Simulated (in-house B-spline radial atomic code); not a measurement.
**At⁹⁺: binding energies from hole states**

Aim: the cost of two holes at once in At⁹⁺, against the sum of the two single holes.

Method: Dirac-Hartree-Fock, average of configuration, Fermi nucleus, basis-set limit. Code: in-house B-spline radial atomic code version 1.

### 1 The system

```
element       : astatine (Z = 85)
charge        : +9
electrons     : 76
configuration : [Xe] 4f14 5d8
Hamiltonian   : Dirac-Coulomb
nucleus       : Fermi, rms radius 5.539 fm
```

Outer shells as boxes (Hund's rule):

[Xe] 4f14 5d8
```
[Xe] core
4f [↑↓][↑↓][↑↓][↑↓][↑↓][↑↓][↑↓]
5d [↑↓][↑↓][↑↓][↑ ][↑ ]
```

The boxes draw the filling by Hund's rule, which heavy ions in jj coupling don't follow; these runs average over all states of the configuration.

Input settings:

```ini
Z = 85
electrons = 76.0
configuration = [Xe] 4f14 5d8
hamiltonian = dirac
method = hf
spin_polarised = False
nucleus = fermi
rms_radius = 5.539118752509976
mass_number = 210
atomic_mass = 209.987147423
speed_of_light = 137.035999084
```

From the earlier run of the reference: total energy -22888.442325 hartree. Levels, eight at most:

| orbital | occupation | energy (eV) | <r> (bohr) |
| --- | --- | --- | --- |
| 4d5/2 | 6 | -657.52 | 0.4095 |
| 4f5/2 | 6 | -359.15 | 0.4122 |
| 4f7/2 | 8 | -352.46 | 0.4178 |
| 5s1/2 | 2 | -340.33 | 0.7890 |
| 5p1/2 | 2 | -287.01 | 0.8285 |
| 5p3/2 | 4 | -255.14 | 0.9004 |
| 5d3/2 | 3.2 | -176.20 | 1.025 |
| 5d5/2 | 4.8 | -171.60 | 1.052 |

Single holes known from earlier runs (ΔSCF): 1s 96426.4 eV, 2p1/2 16997.8 eV, 4s 1193.84 eV, 5s 338.33 eV, 5d 172.43 eV.

### 2 The 2p1/2 and 5d holes

In configurations, a minus sign after the shell means j = l − 1/2 and a plus sign j = l + 1/2; the count of electrons follows.

The settings differ from step 1 so:

```diff
@@ -1,4 +1,4 @@
 Z = 85
-electrons = 76.0
-configuration = [Xe] 4f14 5d8
+electrons = 74.0
+configuration = 1s2 2s2 2p-1 2p+4 3s2 3p6 3d10 4s2 4p6 4d10 4f14 5s2 5p6 5d7
 hamiltonian = dirac
```

The program writes no log. Results of the run, from its result record (rounded, main fields):

```text
{
  "status": "converged",
  "iterations": 9,
  "energy [hartree]": {"total": -22256.4892059, "kinetic": 26085.2882108, "nuclear": -55972.907793, "coulomb": 8007.72099579, "exact_exchange": -376.590619461},
  "breit [hartree]": {"gaunt": 28.5624, "retardation": -3.033154, "frequency_dependence": -0.6820353},
  "qed [hartree]": {"self_energy": 24.19693, "uehling": -5.375298, "wichmann_kroll": 0.2591639},
  "recoil [hartree]": 0.03648984,
  "total_with_corrections [hartree]": -22212.5247096,
  "orbitals [hartree, bohr; first row names the columns]": [
    ["name", "occ", "eps", "<r>"],
    ["1s1/2", 2.0, -3566.8843, 0.015276],
    ["2s1/2", 2.0, -663.86236, 0.063298],
    ["2p1/2", 1.0, -641.10205, 0.051968],
    ["2p3/2", 4.0, -543.34957, 0.060905],
    ["3s1/2", 2.0, -171.16257, 0.16373],
    ["3p1/2", 2.0, -159.59469, 0.15434],
    ["3p3/2", 4.0, -137.59732, 0.17085],
    ["3d3/2", 4.0, -119.03962, 0.14796],
    ["3d5/2", 6.0, -114.50147, 0.15278],
    ["4s1/2", 2.0, -47.28544, 0.35876],
    ["4p1/2", 2.0, -42.121495, 0.35859],
    ["4p3/2", 4.0, -36.49291, 0.39089],
    ["4d3/2", 4.0, -28.06343, 0.39141],
    ["4d5/2", 6.0, -27.011254, 0.40153],
    ["4f5/2", 6.0, -15.80379, 0.40017],
    ["4f7/2", 8.0, -15.536716, 0.40564],
    ["5s1/2", 2.0, -14.5285, 0.7695],
    ["5p1/2", 2.0, -12.50521, 0.80381],
    ["5p3/2", 4.0, -11.257859, 0.86991],
    ["5d3/2", 2.8, -8.2507432, 0.9724],
    ["5d5/2", 4.2, -8.0642642, 0.99532]
  ],
  "sum_r [bohr^k]": {"-1": 658.5812, "1": 29.42932, "2": 20.14332},
  "energy_minus_base [hartree]": 631.953119,
  "energy_minus_base_with_corrections [hartree]": 629.262501
}
```

Run time: 1 s. Hardware: 1 thread, shared host.

energy_minus_base is the energy less that of the reference run.

### 3 The 4s and 5s holes

The settings differ from step 2 so:

```diff
@@ -2,3 +2,3 @@
 electrons = 74.0
-configuration = 1s2 2s2 2p-1 2p+4 3s2 3p6 3d10 4s2 4p6 4d10 4f14 5s2 5p6 5d7
+configuration = 1s2 2s2 2p6 3s2 3p6 3d10 4s1 4p6 4d10 4f14 5s1 5p6 5d8
 hamiltonian = dirac
```

Results of the run:

```text
{
  "status": "converged",
  "iterations": 13,
  "energy [hartree]": {"total": -22831.0972109, "kinetic": 26895.4164784, "nuclear": -57501.4249319, "coulomb": 8167.72686567, "exact_exchange": -392.815622989},
  "breit [hartree]": {"gaunt": 31.41751, "retardation": -3.328821, "frequency_dependence": -0.6780702},
  "qed [hartree]": {"self_energy": 24.16498, "uehling": -5.378991, "wichmann_kroll": 0.2597921},
  "recoil [hartree]": 0.03509482,
  "total_with_corrections [hartree]": -22784.6057201,
  "orbitals [hartree, bohr; first row names the columns]": [
    ["name", "occ", "eps", "<r>"],
    ["1s1/2", 2.0, -3550.4851, 0.015288],
    ["2s1/2", 2.0, -655.94018, 0.06356],
    ["2p1/2", 2.0, -630.08904, 0.052023],
    ["2p3/2", 4.0, -534.36566, 0.061278],
    ["3s1/2", 2.0, -168.64875, 0.16518],
    ["3p1/2", 2.0, -157.06141, 0.15587],
    ["3p3/2", 4.0, -135.20926, 0.17255],
    ["3d3/2", 4.0, -116.45072, 0.14979],
    ["3d5/2", 6.0, -111.89281, 0.15483],
    ["4s1/2", 1.0, -44.607585, 0.34677],
    ["4p1/2", 2.0, -41.63509, 0.36188],
    ["4p3/2", 4.0, -36.057499, 0.39478],
    ["4d3/2", 4.0, -27.831447, 0.39574],
    ["4d5/2", 6.0, -26.772808, 0.40618],
    ["4f5/2", 6.0, -15.862346, 0.40459],
    ["4f7/2", 8.0, -15.608231, 0.40989],
    ["5s1/2", 1.0, -17.116286, 0.78538],
    ["5p1/2", 2.0, -12.480251, 0.80716],
    ["5p3/2", 4.0, -11.224086, 0.87452],
    ["5d3/2", 3.2, -8.2656388, 0.97428],
    ["5d5/2", 4.8, -8.0716692, 0.99789]
  ],
  "sum_r [bohr^k]": {"-1": 676.5636, "1": 29.54897, "2": 20.65466},
  "energy_minus_base [hartree]": 57.3451145,
  "energy_minus_base_with_corrections [hartree]": 57.1814909
}
```

Run time: 1.4 s. Hardware: 1 thread, shared host.

Radial density 4πr²n(r) and radial functions P(r) = rR(r):

| r (bohr) | 4πr²n | 4s1/2 | 5s1/2 | 5d5/2 |
| --- | --- | --- | --- | --- |
| 0.00148 | 25.81 | 0.3244 | 0.0550 | 0.0000 |
| 0.00223 | 43.30 | 0.4132 | 0.0701 | 0.0001 |
| 0.00335 | 67.82 | 0.5023 | 0.0852 | 0.0003 |
| 0.00505 | 96.92 | 0.5669 | 0.0960 | 0.0010 |
| 0.00759 | 120.5 | 0.5571 | 0.0940 | 0.0031 |
| 0.0114 | 125.7 | 0.4024 | 0.0673 | 0.0091 |
| 0.0172 | 114.0 | 0.0348 | 0.0043 | 0.0261 |
| 0.0259 | 118.9 | -0.4959 | -0.0858 | 0.0683 |
| 0.0390 | 153.3 | -0.8762 | -0.1471 | 0.1588 |
| 0.0586 | 151.3 | -0.5471 | -0.0820 | 0.3058 |
| 0.0882 | 129.0 | 0.6148 | 0.1203 | 0.4353 |
| 0.133 | 152.4 | 1.2664 | 0.1868 | 0.3199 |
| 0.200 | 101.4 | -0.1802 | -0.1429 | -0.1940 |
| 0.301 | 100.5 | -1.9964 | -0.2450 | -0.6376 |
| 0.452 | 71.28 | -1.3940 | 0.6522 | -0.1852 |
| 0.681 | 30.16 | -0.0029 | 1.4247 | 0.8552 |
| 1.02 | 18.56 | 0.2233 | 0.8898 | 1.1373 |
| 1.54 | 2.760 | 0.0498 | 0.1758 | 0.5323 |
| 2.32 | 0.05105 | 0.0023 | 0.0081 | 0.0807 |
| 3.49 | 4.386e-05 | 0.0000 | 0.0000 | 0.0025 |

On the record's full grid the radial density has clear maxima near r = 0.0093, 0.048, 0.13, 0.30 bohr.

### 4 The 1s and 1s holes

The settings differ from step 3 so:

```diff
@@ -2,3 +2,3 @@
 electrons = 74.0
-configuration = 1s2 2s2 2p6 3s2 3p6 3d10 4s1 4p6 4d10 4f14 5s1 5p6 5d8
+configuration = 2s2 2p6 3s2 3p6 3d10 4s2 4p6 4d10 4f14 5s2 5p6 5d8
 hamiltonian = dirac
```

Results of the run:

```text
{
  "status": "converged",
  "iterations": 10,
  "energy [hartree]": {"total": -15745.304177, "kinetic": 17851.4852881, "nuclear": -40923.3556052, "coulomb": 7660.54057581, "exact_exchange": -333.974435771},
  "breit [hartree]": {"gaunt": 10.63682, "retardation": -1.058595, "frequency_dependence": -0.04408877},
  "qed [hartree]": {"self_energy": 5.762347, "uehling": -1.044657, "wichmann_kroll": 0.05043448},
  "recoil [hartree]": 0.02831519,
  "total_with_corrections [hartree]": -15730.973603,
  "orbitals [hartree, bohr; first row names the columns]": [
    ["name", "occ", "eps", "<r>"],
    ["2s1/2", 2.0, -682.57716, 0.06243],
    ["2p1/2", 2.0, -665.23178, 0.050576],
    ["2p3/2", 4.0, -561.33162, 0.05988],
    ["3s1/2", 2.0, -176.28584, 0.16147],
    ["3p1/2", 2.0, -166.22584, 0.15131],
    ["3p3/2", 4.0, -142.38211, 0.16805],
    ["3d3/2", 4.0, -123.38591, 0.14531],
    ["3d5/2", 6.0, -118.2983, 0.15045],
    ["4s1/2", 2.0, -48.848885, 0.35312],
    ["4p1/2", 2.0, -43.986803, 0.35079],
    ["4p3/2", 4.0, -37.870403, 0.38365],
    ["4d3/2", 4.0, -29.220767, 0.38331],
    ["4d5/2", 6.0, -28.034294, 0.39397],
    ["4f5/2", 6.0, -16.502034, 0.39121],
    ["4f7/2", 8.0, -16.212992, 0.39668],
    ["5s1/2", 2.0, -14.953672, 0.75525],
    ["5p1/2", 2.0, -12.97368, 0.78422],
    ["5p3/2", 4.0, -11.606873, 0.85163],
    ["5d3/2", 3.2, -8.4618546, 0.94995],
    ["5d5/2", 4.8, -8.2479888, 0.97443]
  ],
  "sum_r [bohr^k]": {"-1": 481.4662, "1": 29.81002, "2": 20.35328},
  "energy_minus_base [hartree]": 7143.13815,
  "energy_minus_base_with_corrections [hartree]": 7110.81361
}
```

Run time: 1.1 s. Hardware: 1 thread, shared host.

### 5 What the holes cost

| two holes | ΔSCF (eV) | less the two single holes (eV) |
| --- | --- | --- |
| 2p1/2 and 5d | 17196.3 | 26.07 |
| 4s and 5s | 1560.44 | 28.27 |
| 1s and 1s | 194374.7 | 1521.86 |

**Reading.** Two holes cost more than the sum of each, because the second electron leaves a more charged ion. The excess runs from 26.1 eV (2p1/2 and 5d) to 1521.9 eV (1s and 1s); it tends to be largest where both holes are compact. Two partly filled shells share a symmetry and can mix in the average, which may lower the energy, in these hole states: 4s and 5s. Values are for the free ion, measured from the vacuum level.
